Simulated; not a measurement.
# YbPb (P4/mmm): comparison of functionals at one structure from a Python script

How far apart do the functionals lie for YbPb (P4/mmm) at one structure? Aim: a comparison of functionals at one structure, for YbPb (P4/mmm), run from a script.

All numbers are computed with the Python package of the program. The levels of theory stand in the script.

### 1 The structure

The structure is tetragonal, space group P4/mmm (No. 123). Conventional cell: a = 3.596 Å, b = 3.596 Å, c = 4.443 Å, α = 90.00°, β = 90.00°, γ = 90.00°. Around Yb (site symmetry 4/mmm) lie 8 Pb at 3.38 Å and 4 Yb at 3.60 Å. Pb (site symmetry 4/mmm) has 8 Yb at 3.38 Å and 4 Pb at 3.60 Å as nearest neighbours.

No structure file is read: the coordinates are typed or built in the script.

### 2 Script

ybpb_xc.py

```python
"""One structure of YbPb under several functionals."""

import csv

import dft as az


def main() -> None:
    system = (
        az.Lattice.of([3.59564, 0.0, 0.0], [0.0, 3.59564, 0.0], [0.0, 0.0, 4.443])
        .atom("Yb", [0.5, 0.5, 0.5])
        .atom("Pb", [0.0, 0.0, 0.0])
    )

    setup = (
        system.calculation()
        .kpoints(8, 8, 6)
        .occupations("fermi_dirac", width=0.15)
        .stress()
    )

    rows = []
    for value in ["lda", "blyp", "pbesol"]:
        data = setup.functional(value).run().report
        rows.append((value, data["free_energy_ev"] / len(data["lattice"]["sites"]), data["n_iterations"], sum(data["stress_gpa"][i][i] for i in range(3)) / 3, data["n_kpoints"]))

    with open("xc.csv", "w", newline="") as handle:
        writer = csv.writer(handle)
        writer.writerow(["functional", "F/atom (eV)", "iterations", "P (GPa)", "k-points"])
        writer.writerows([round(v, 5) if isinstance(v, float) else v for v in row] for row in rows)
    print(open("xc.csv").read())


if __name__ == "__main__":
    main()
```

### 3 What the engine is handed

The package turns the script's settings into the engine's input (first run):

```yaml
crystal:
  lattice:
    - [3.59564, 0.0, 0.0]
    - [0.0, 3.59564, 0.0]
    - [0.0, 0.0, 4.443]
  atoms:
    - { symbol: Yb, position: [0.5, 0.5, 0.5] }
    - { symbol: Pb, position: [0.0, 0.0, 0.0] }
kpoints:
  mp_grid:
    grid: [8, 8, 6]
hamiltonian:
  xc: lda
scf:
  occupations:
    method: fermi_dirac
    width: 0.15
output:
  stress: true
```

### 4 The run

The run is started by

```console
> python ybpb_xc.py
```

The program printed:

```text
DeckWarning: basis.ecutwfc = 420 eV, auto-derived from the records' recommended cutoffs: set by Yb (normal level)
functional,F/atom (eV),iterations,P (GPa),k-points
lda,-12582.09755,9,-3.69084,60
blyp,-12876.94721,9,3.74267,60
pbesol,-12716.29403,9,-1.66251,60
```

(Warnings from the package without file and line.)

Run time: 19 s. Hardware: 1 thread of Arm Neoverse V1, shared host; peak memory 0.44 GiB.

### 5 Inputs of later runs

The engine's inputs for the other runs:

Run 2, against run 1:

```diff
@@ -13 +13 @@
-  xc: lda
+  xc: blyp
```

Run 3, against run 1:

```diff
@@ -13 +13 @@
-  xc: lda
+  xc: pbesol
```

### 6 What each run gave

The 3 runs, in the order started:

```csv
run,functional,energy (eV/atom),pressure (GPa),SCF cycles,CPU time (s)
1,lda,-12582.0975,-3.69,9,5.8
2,blyp,-12876.9472,3.74,9,6
3,pbesol,-12716.2940,-1.66,9,5.8
```

Energies are free energies F = E - TS of the smeared occupations. Totals under unlike functionals or potentials can't be compared directly.

### 7 Summary of results

| quantity | value |
| --- | --- |
| runs compared | 3 |
| pressure at this cell | -3.7 (lda) to 3.7 GPa (blyp) |

What this shows: From lowest to highest: LDA (-3.7 GPa), PBEsol (-1.7 GPa) and BLYP (3.7 GPa). At a fixed cell a lower pressure usually means a smaller equilibrium volume, so LDA prefers the smallest cell and BLYP the largest. Reading the output:
- Semilocal functionals put the nearly full 4f shell of Yb too close to the Fermi level.
- For a metal this k-point mesh is coarse: on a finer one energies can move by several to tens of meV an atom and pressures by half a GPa or more, differences at one mesh by less.
- The smearing is wide enough that free energy and stress hold a thermal part of the electrons.
- Pressure is positive in compression.
- Spin-orbit coupling, which matters for elements this heavy, is left out.
- Total energies of different functionals can't be compared; pressures, moments and gaps at this one structure can.
